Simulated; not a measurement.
# BP: the cost of one run

Method: DFT PBE, scalar-relativistic, plane waves, PAW.

**1. The system as given**

The structure is cubic, space group F-43m (No. 216). The conventional cell has a = 4.538 Å, b = 4.538 Å, c = 4.538 Å, α = 90.00°, β = 90.00°, γ = 90.00°. Around B (site symmetry -43m) lie 4 P at 1.97 Å. P (site symmetry -43m) has 4 B at 1.97 Å as nearest neighbours.

Structure file:

```cif
data_structure
_symmetry_space_group_name_H-M 'F-43m'
_symmetry_Int_Tables_number 216
_cell_length_a 4.5380
_cell_length_b 4.5380
_cell_length_c 4.5380
_cell_angle_alpha 90.000
_cell_angle_beta 90.000
_cell_angle_gamma 90.000
_cell_volume 93.45
loop_
_atom_site_label
_atom_site_type_symbol
_atom_site_symmetry_multiplicity
_atom_site_Wyckoff_symbol
_atom_site_fract_x
_atom_site_fract_y
_atom_site_fract_z
_atom_site_occupancy
B1 B 4 a 0.00000 0.00000 0.00000 1
P1 P 4 c 0.25000 0.25000 0.25000 1
```

The structure comes from the Crystallography Open Database.

**2. A distortion that keeps the symmetry**

Against the listed cell: strain xx, yy, zz, yz, xz, xy = +1.1, +1.1, +1.1, +0.0, +0.0, +0.0 %.

Contents of input.yaml:

```yaml
crystal:
  lattice:
    - [0.0, 2.29393631, 2.29393631]
    - [2.29393631, 0.0, 2.29393631]
    - [2.29393631, 2.29393631, 0.0]
  atoms:
    - { symbol: B, position: [0.0, 0.0, 0.0] }
    - { symbol: P, position: [0.75, 0.75, 0.75] }
basis:
  ecutwfc: 420
kpoints:
  mp_grid: { grid: [10, 10, 10] }
hamiltonian:
  xc: pbe
scf:
  occupations: { method: gaussian, width: 0.02 }
output:
  forces: true
  stress: true
  eigenvalues: true
  populations: true
```

Command:

```sh
$ dft run input.yaml --threads 1 --pin off --max-ram 1331MiB --backend cpu --events-out ev --progress --plain --runs-dir out
```

What time and memory should one allow on 1 thread of an Arm CPU, shared host?

About 1.9 s, with a peak of 0.27 GiB.
